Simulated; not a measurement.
# CO on a Si(100) slab cut from the P6_3/mmc phase: a probe moved over the surface at fixed height

How does the energy of CO on a Si(100) slab cut from the P6_3/mmc phase (16 atoms of substrate and one adsorbate in a 2 × 1 cell) change over two coordinates at once? A grid of runs gives the map.

Program: an electronic-structure code. Level of theory: DFT PBE+D3(BJ), scalar-relativistic, plane waves, PAW. These are calculated values, not measurements.

6 further runs of the same task are left out: 1 that didn't finish, 5 set aside as unsound or not needed. Runs told in other sessions of the task aren't counted.

## Step 1: The starting structure

Symmetry: P6_3/mmc, No. 194, hexagonal system. The conventional cell has a = 3.816 Å, b = 3.816 Å, c = 6.313 Å, α = 90.00°, β = 90.00°, γ = 120.00°. Around Si (site symmetry 3m) lie 4 Si at 2.34 to 2.36 Å.

Coordinates:

```xyz
4
Lattice="3.8155 0.0000 0.0000 -1.9078 3.3043 0.0000 0.0000 0.0000 6.3129" Properties=species:S:1:pos:R:3 pbc="T T T"
Si    0.0000    2.2029    0.3983
Si    1.9078    1.1014    3.5548
Si    0.0000    2.2029    2.7581
Si    1.9078    1.1014    5.9146
```

It goes back to an entry of the Materials Project, which need not be the stable form.

It is the result of an earlier relaxation at this level (volume 19.90 Å³/atom; gap on the mesh: 0.40 eV).

## Step 2: Setting up the map

Atoms count from 1 in the order of the input.

CO (O end down) is moved over the surface cell at a fixed height above a rigid substrate; the origin of the map has the adsorbate above Si13; the height is held at 3.40 Å.

- position of O17 along the first surface vector, from above Si13: 4 values from 0.00 to 0.75, periodic
- position of O17 along the second surface vector, from above Si13: 4 values from 0.00 to 0.75, periodic

Nothing else is relaxed. Points are written as (first, second).

The two vectors of the plane (Å): (3.816, 0.000, 0.000); (0.000, 6.313, 0.000).

Below, 8 of the grid's runs; all are launched alike.

## Step 3: Point (0/4, 0/4) of the map's two axes

The cell repeats along c, and a dipole correction in the vacuum removes the field between the copies.

The input, input.yaml:

```yaml
crystal:
  lattice:
    - [7.6310340394, 0.0, 0.0]
    - [0.0, 6.3129357895, 0.0]
    - [0.0, 0.0, 23.3818711397]
  atoms:
    - { symbol: Si, position: [0.0, 0.9369021388, 0.1710727074] }
    - { symbol: Si, position: [0.5, 0.9369021388, 0.1710727074] }
    - { symbol: Si, position: [0.0, 0.5630978612, 0.1710727074] }
    - { symbol: Si, position: [0.5, 0.5630978612, 0.1710727074] }
    - { symbol: Si, position: [0.25, 0.4369021388, 0.2181794972] }
    - { symbol: Si, position: [0.75, 0.4369021388, 0.2181794972] }
    - { symbol: Si, position: [0.25, 0.0630978612, 0.2181794972] }
    - { symbol: Si, position: [0.75, 0.0630978612, 0.2181794972] }
    - { symbol: Si, position: [0.25, 0.9332664454, 0.3129675409] }
    - { symbol: Si, position: [0.75, 0.9332664454, 0.3129675409] }
    - { symbol: Si, position: [0.25, 0.5667335546, 0.3129675409] }
    - { symbol: Si, position: [0.75, 0.5667335546, 0.3129675409] }
    - { symbol: Si, position: [0.0, 0.4266292815, 0.3520621207] }
    - { symbol: Si, position: [0.5, 0.4266292815, 0.3520621207] }
    - { symbol: Si, position: [0.0, 0.0733707185, 0.3520621207] }
    - { symbol: Si, position: [0.5, 0.0733707185, 0.3520621207] }
    - { symbol: O, position: [0.0, 0.4266292815, 0.497473922] }
    - { symbol: C, position: [0.0, 0.4266292815, 0.5466573254] }
basis:
  ecutwfc: 420
kpoints:
  mp_grid: { grid: [4, 4, 1] }
hamiltonian:
  xc: pbe
  pseudopotentials: { kind: paw, paw: { folder: soft_1 } }
  dispersion: d3bj
scf:
  occupations: { method: gaussian, width: 0.05 }
output:
  forces: true
  eigenvalues: true
efield:
  axis: 3
  dipole_correction: true
  ramp_width: 0.04
```

Command:

```bash
$ dft run input.yaml --threads 1 --pin off --max-ram 3072MiB --backend cpu --events-out ev --progress --plain --runs-dir out
```

What it wrote (excerpt; [...] marks lines left out):

```text
Warning: RAYON_NUM_THREADS=1 ignored (pool sized by the plan → 1); use --threads N
[...]
Pseudopotentials: kind: paw
Pseudopotential: Si, paw, valence charge 4, recommended cutoff 420 eV (normal), <dir>
Pseudopotential: O, paw, valence charge 6, recommended cutoff 420 eV (normal), <dir>
Pseudopotential: C, paw, valence charge 4, recommended cutoff 420 eV (normal), <dir>
Functional definition: PBE
[...]
Crystal: 18 atoms, lattice volume = 1126.404 Å³
Basis set: ecut = 420 eV, 22067 PW (Γ), exchange–correlation on 108×90×320 points (8 copies of the dense FFT grid, shifted against one another)
Bands: 55, of which v1, the nominal top of the filled ones, is band 37 counted from 1 (36 counted from 0)
Symmetry: 2 space group operations
[...]
Fermi energy:    -1.357571 eV
Dipole field:    D = 0.004454 V/Å  (p = 0.027728 e·Å, saw-weighted, corrected)
Work function:   Φ+ = 4.6220 eV   Φ− = 4.7262 eV
Levels:          The Fermi level and band energies are counted from a zero that moves with the ramp; work functions are not
[...]
--- Forces (eV/Å), atoms counted from 1 ---
  atom   1  Si     0.00000000    -0.77681740     0.62202456
  atom   2  Si     0.00000000    -0.78105755     0.63212513
  atom   3  Si     0.00000000     0.77868094     0.62158720
  atom   4  Si     0.00000000     0.77637728     0.61175912
  atom   5  Si    -0.00484092     0.01193563    -0.58810298
  atom   6  Si     0.00484092     0.01193563    -0.58810298
  atom   7  Si     0.00302900    -0.01583403    -0.59293492
  atom   8  Si    -0.00302900    -0.01583403    -0.59293492
[...]
--- Band table (eV; the first three rows and the last of 9) ---
[...]
```

It took 55 s on 1 thread of Arm Neoverse V2, shared host; peak memory 1 GiB.

From the log: work function 4.62 eV (top face), 4.73 eV (bottom face); dipole along +c 0.028 e·Å per cell.

## Step 4: Point (0/4, 2/4) of the map's two axes

input.yaml, as its differences from that of step 3:

```diff
@@ -22,4 +22,4 @@
     - { symbol: Si, position: [0.5, 0.0733707185, 0.3520621207] }
-    - { symbol: O, position: [0.0, 0.4266292815, 0.497473922] }
-    - { symbol: C, position: [0.0, 0.4266292815, 0.5466573254] }
+    - { symbol: O, position: [0.0, 0.9266292815, 0.497473922] }
+    - { symbol: C, position: [0.0, 0.9266292815, 0.5466573254] }
 basis:
```

Command:

```bash
$ dft run input.yaml --threads 1 --pin off --max-ram 3072MiB --backend cpu --events-out ev --progress --plain --runs-dir out
```

What it wrote:

```text
Warning: RAYON_NUM_THREADS=1 ignored (pool sized by the plan → 1); use --threads N
Engine: dft, aarch64-unknown-linux-gnu
[... 5 set-up lines as earlier in the session ...]
  parameter kappa = 0.804
  parameter beta = 0.06672455060314922
  exchange = pbe_x(kappa = kappa, mu = beta*pi^2/3)
  correlation = pbe_c(beta = beta)
Crystal: 18 atoms, lattice volume = 1126.404 Å³
Basis set: ecut = 420 eV, 22067 PW (Γ), exchange–correlation on 108×90×320 points (8 copies of the dense FFT grid, shifted against one another)
Bands: 55, of which v1, the nominal top of the filled ones, is band 37 counted from 1 (36 counted from 0)
[... 1 set-up line as earlier in the session ...]
Space group: Pm (ITA 6), of the structure as read, at distance tolerance 1.0e-4 Å
k-points: 9 of 16 (time reversal used)
Non-local potential: Si, projectors of the file, l = 0: 2, l = 1: 2, l = 2: 1
Non-local potential: O, projectors of the file, l = 0: 2, l = 1: 2, l = 2: 1
Non-local potential: C, projectors of the file, l = 0: 2, l = 1: 2, l = 2: 1
PAW form: soft (Blöchl's): semilocal exchange-correlation on the pseudo side does not see the compensation charge
PAW one-centre angular grid: Si, 110 points (default); XC on 64 Gauss nodes
PAW one-centre angular grid: O, 110 points (default); XC on 64 Gauss nodes
PAW one-centre angular grid: C, 110 points (default); XC on 64 Gauss nodes
Initial wavefunctions: pseudopotential atomic-orbital guess
Functional: x = pbe(κ = 0.804, μ = 0.2195149727645171), c = pbe(β = 0.06672455060314922)
SCF iter   1: F=—  HF=-10989.007761 eV  |F-HF|=—  |Δ(HF+E_count)|=         —  Δρ=3.01e-2  dr2=1.23e1  ethr=3.10e-3  p=-0.000 e·Å  D=-2.09e-7 V/Å  ΔV_dip=0.00 eV  dr2_dipole=8.76e-4  V_vac-E_F(+/−)=6.14/6.14 eV  ⟨swp⟩=9.4  Hψ=3115  notcnv=0  defer=21
efield: sawtooth ramp at fractional position 0.8389 (placed from the atoms, in the widest stretch of the axis that holds none; the zero of the levels goes with the place), width 0.0400; the density the first Hamiltonian is built on has a dipole p = -0.000 e·Å; the dipole correction subtracts the counter field D = -2.09e-7 V/Å, which shifts the + side's vacuum level by +0.00 eV against the − side's; the planar-averaged density in the ramp window peaks in size at 2.7e-7 e/Å³
preconditioner: auto → LDOS  [metal: Δε(μ)=0.077 eV  Ē_g=7.771 eV  σ=0.050 eV  W_gap=0.49  n_scr=102 (ndim 8)  ℏωp=9.4 eV  f_vac=0.570  D(μ)=4.26/eV (n_scr^D=8)  β→1.0]
SCF iter   2: F=—  HF=-10988.455967 eV  |F-HF|=—  |Δ(HF+E_count)|=   5.52e-1  Δρ=3.36e-2  dr2=1.33e1  ethr=3.10e-3  p=0.259 e·Å  D=4.16e-2 V/Å  ΔV_dip=-0.97 eV  dr2_dipole=3.31e-1  V_vac-E_F(+/−)=3.60/4.57 eV  ⟨swp⟩=4.1  Hψ=1417  notcnv=0  defer=104
SCF iter   3: F=—  HF=-10987.586513 eV  |F-HF|=—  |Δ(HF+E_count)|=   8.69e-1  Δρ=2.53e-2  dr2=7.44e0  ethr=3.10e-3  p=-0.219 e·Å  D=-3.51e-2 V/Å  ΔV_dip=0.82 eV  dr2_dipole=4.64e-2  V_vac-E_F(+/−)=5.94/5.12 eV  ⟨swp⟩=3.8  Hψ=1395  notcnv=0  defer=108
SCF iter   4: F=—  HF=-10986.069438 eV  |F-HF|=—  |Δ(HF+E_count)|=    1.52e0  Δρ=9.26e-3  dr2=1.13e0  ethr=3.10e-3  p=-0.083 e·Å  D=-1.33e-2 V/Å  ΔV_dip=0.31 eV  dr2_dipole=1.85e-2  V_vac-E_F(+/−)=5.27/4.96 eV  ⟨swp⟩=2.0  Hψ=772  notcnv=0  defer=111
SCF iter   5: F=—  HF=-10985.828183 eV  |F-HF|=—  |Δ(HF+E_count)|=   2.41e-1  Δρ=1.84e-3  dr2=4.78e-2  ethr=1.53e-3  p=0.004 e·Å  D=6.92e-4 V/Å  ΔV_dip=-0.02 eV  dr2_dipole=1.96e-4  V_vac-E_F(+/−)=4.80/4.82 eV  ⟨swp⟩=2.2  Hψ=872  notcnv=0  defer=108
SCF iter   6: F=—  HF=-10985.821403 eV  |F-HF|=—  |Δ(HF+E_count)|=   6.78e-3  Δρ=2.19e-4  dr2=9.89e-4  ethr=6.46e-5  p=0.022 e·Å  D=3.57e-3 V/Å  ΔV_dip=-0.08 eV  dr2_dipole=8.69e-7  V_vac-E_F(+/−)=4.67/4.76 eV  ⟨swp⟩=2.1  Hψ=787  notcnv=0  defer=111
SCF iter   7: F=—  HF=-10985.821737 eV  |F-HF|=—  |Δ(HF+E_count)|=   3.34e-4  Δρ=8.42e-5  dr2=1.81e-4  ethr=1.34e-6  p=0.021 e·Å  D=3.38e-3 V/Å  ΔV_dip=-0.08 eV  dr2_dipole=1.85e-6  V_vac-E_F(+/−)=4.66/4.74 eV  ⟨swp⟩=2.2  Hψ=679  notcnv=0  defer=111
SCF iter   8: F=—  HF=-10985.821775 eV  |F-HF|=—  |Δ(HF+E_count)|=   3.76e-5  Δρ=3.71e-5  dr2=3.72e-5  ethr=2.44e-7  p=0.020 e·Å  D=3.14e-3 V/Å  ΔV_dip=-0.07 eV  dr2_dipole=1.01e-7  V_vac-E_F(+/−)=4.66/4.73 eV  ⟨swp⟩=2.0  Hψ=639  notcnv=0  defer=111
SCF iter   9: F=—  HF=-10985.821731 eV  |F-HF|=—  |Δ(HF+E_count)|=   4.40e-5  Δρ=1.15e-5  dr2=2.69e-6  ethr=5.03e-8  p=0.019 e·Å  D=3.04e-3 V/Å  ΔV_dip=-0.07 eV  dr2_dipole=1.89e-8  V_vac-E_F(+/−)=4.66/4.73 eV  ⟨swp⟩=2.0  Hψ=723  notcnv=0  defer=111
SCF iter  10: F=—  HF=-10985.821732 eV  |F-HF|=—  |Δ(HF+E_count)|=   1.54e-6  Δρ=3.87e-6  dr2=3.06e-7  ethr=3.64e-9  p=0.019 e·Å  D=2.99e-3 V/Å  ΔV_dip=-0.07 eV  dr2_dipole=1.66e-8  V_vac-E_F(+/−)=4.66/4.73 eV  ⟨swp⟩=2.0  Hψ=699  notcnv=0  defer=111
SCF iter  11: F=-10985.821733 eV  HF=-10985.821732 eV  |F-HF|=1.84e-8  |Δ(HF+E_count)|=   1.59e-7  Δρ=8.97e-7  dr2=1.54e-8  ethr=1.35e-10  p=0.019 e·Å  D=2.99e-3 V/Å  ΔV_dip=-0.07 eV  dr2_dipole=7.40e-12  V_vac-E_F(+/−)=4.66/4.73 eV  ⟨swp⟩=21.8  Hψ=4093  notcnv=0
SCF 1 converged in 11 iterations: F = -10985.821733 eV  dr2 = 1.54e-8
SCF converged after 11 iterations
Free energy (F): -10985.821733 eV
Harris-Foulkes:  -10985.821732 eV  (|F-HF|=1.84e-8)
Internal energy: -10985.817136 eV  (E = F + TS)
E sigma→0 (E₀):  -10985.819434 eV
Entropy (-TS):   -0.004597 eV (-0.255 meV/atom)
Fermi energy:    -1.374104 eV
Dipole field:    D = 0.002989 V/Å  (p = 0.018605 e·Å, saw-weighted, corrected)
Work function:   Φ+ = 4.6579 eV   Φ− = 4.7277 eV
Levels:          The Fermi level and band energies are counted from a zero that moves with the ramp; work functions are not
--- Per-component energies (eV) ---
  E_band       = -516.727668
  E_kinetic    = 881.345483
  E_local      = -17490.427828  (includes V_loc(G=0)·N_el)
  E_nonlocal   = 444.627438
  E_hartree    = 8307.977161
  E_xc         = -1008.618262
  E_vxc        = -894.528079  (∫ρ·V_xc dr)
  E_paw        = -8445.345949  (= ΣΔE_a)
  E_vpaw       = -74.015320  (= ΣTr[D̂ρ^β])
  E_aug_tail   = 0.001394  (compensation charges beyond the density's cutoff)
  E_efield     = 0.000028  (sawtooth field / dipole correction)
  E_vefield    = 0.315651  (∫n·V_field dr)
  E_ewald      = 6328.878836
  E_disp       = -4.255438  (pairwise vdW)
  E_smearing   = -0.004597  (= −TS)
  E_closure    = 0.000000  (closes the sum)
  Σ components = -10985.821733   (vs F -10985.821733, Δ=0.00e0)
--- Forces (eV/Å), atoms counted from 1 ---
  atom   1  Si     0.00000000    -0.78036594     0.62108782
  atom   2  Si     0.00000000    -0.78197465     0.61592788
  atom   3  Si     0.00000000     0.77877204     0.62152519
  atom   4  Si     0.00000000     0.78526668     0.63188718
  atom   5  Si     0.00107141     0.01647175    -0.59178773
  atom   6  Si    -0.00107141     0.01647175    -0.59178773
  atom   7  Si    -0.00533318    -0.01343022    -0.58664008
  atom   8  Si     0.00533318    -0.01343022    -0.58664008
  atom   9  Si    -0.00037467    -0.00678885     0.00362834
  atom  10  Si     0.00037467    -0.00678885     0.00362834
  atom  11  Si    -0.00316570    -0.00410685    -0.00539506
  atom  12  Si     0.00316570    -0.00410685    -0.00539506
  atom  13  Si     0.00000000    -0.06695662    -0.00399623
  atom  14  Si     0.00000000    -0.06874028    -0.02375234
  atom  15  Si     0.00000000     0.10057272    -0.09606566
  atom  16  Si     0.00000000     0.06885189    -0.01383108
  atom  17  O      0.00000000    -0.02614183     1.54588282
  atom  18  C      0.00000000     0.00642671    -1.53830048
  max |Σ_I F_I| component: 2.40e-5 eV/Å
--- Band table (eV; the first three rows and the last of 9) ---
  k-point 0: bands = ["-25.9285", "-13.0414", "-11.7269", "-11.3481", "-11.0718", "-10.6732", "-10.4219", "-9.7639", "-9.3671", "-9.2803", "-8.9474", "-8.6362", "-8.5605", "-8.5558", "-8.2074", "-7.7506", "-7.0959", "-6.7561", "-5.9714", "-5.7950", "-5.6610", "-5.3749", "-5.1879", "-4.8053", "-4.7301", "-4.0443", "-4.0222", "-3.8431", "-3.0492", "-3.0166", "-2.7209", "-2.6240", "-2.4161", "-2.2812", "-1.9784", "-1.4820", "-1.4429", "-1.3129", "-1.0931", "-0.1800", "0.0930", "0.3228", "0.7290", "0.7895", "0.9381", "0.9449", "1.1812", "1.6742", "1.6799", "1.6889", "1.7149", "1.8305", "2.0813", "2.1226", "2.4864"]
  k-point 1: bands = ["-25.9285", "-12.8390", "-11.5330", "-11.3440", "-11.1629", "-11.0679", "-10.3077", "-10.0689", "-9.8579", "-9.6772", "-8.7171", "-8.5613", "-8.5599", "-8.1222", "-7.8210", "-7.6171", "-7.3054", "-7.2995", "-5.9713", "-5.8478", "-5.0834", "-5.0345", "-4.7368", "-4.6079", "-4.1158", "-3.8782", "-3.5225", "-3.4363", "-3.4030", "-3.3398", "-2.8900", "-2.7722", "-2.4685", "-2.4500", "-2.1216", "-1.8273", "-1.5471", "-1.4228", "-1.0506", "-0.4301", "-0.0159", "0.1915", "0.3258", "0.6306", "0.8815", "0.8825", "0.9777", "1.0515", "1.5306", "1.6837", "1.8082", "1.9059", "2.1003", "2.1807", "2.4496"]
  k-point 2: bands = ["-25.9284", "-12.2821", "-12.2084", "-11.0842", "-10.9955", "-10.9001", "-10.7080", "-10.5354", "-10.1545", "-9.5975", "-8.5627", "-8.5605", "-8.3739", "-8.2375", "-8.0932", "-8.0331", "-6.9575", "-6.8485", "-5.9611", "-5.4186", "-5.3881", "-4.1230", "-4.0924", "-4.0544", "-3.7625", "-3.7229", "-3.7037", "-3.6726", "-3.4472", "-3.4044", "-3.3677", "-2.5667", "-2.4579", "-2.4128", "-2.3579", "-2.3450", "-1.8994", "-1.1425", "-0.9289", "-0.6383", "-0.3913", "0.2940", "0.4782", "0.5010", "0.6362", "0.7340", "0.8495", "0.8619", "0.9078", "0.9753", "1.0912", "1.6905", "1.7002", "1.7801", "1.8419"]
  k-point 8: bands = ["-25.9284", "-11.7448", "-11.7421", "-11.6889", "-11.6877", "-11.0698", "-10.5136", "-10.5112", "-10.3755", "-10.3743", "-8.5629", "-8.5606", "-7.4996", "-7.4994", "-7.3663", "-7.3657", "-6.1398", "-6.1383", "-6.0634", "-6.0621", "-5.9581", "-4.8384", "-4.8359", "-4.6428", "-4.6401", "-4.0312", "-4.0309", "-3.9004", "-3.9000", "-3.3863", "-3.3852", "-3.2814", "-3.2806", "-2.0406", "-2.0267", "-1.8371", "-1.8325", "-1.0947", "-1.0933", "-0.8558", "-0.8252", "0.8508", "0.8880", "1.0229", "1.0232", "1.1047", "1.1104", "1.9773", "1.9856", "2.0062", "2.0285", "2.6787", "2.6904", "2.9132", "2.9171"]
```

Wall time 55 s (1 thread of Arm Neoverse V2, shared host); peak memory 1 GiB.

Read from this run: work function 4.66 eV (top face), 4.73 eV (bottom face); dipole along +c 0.019 e·Å per cell.

[end of part 1 of 4]
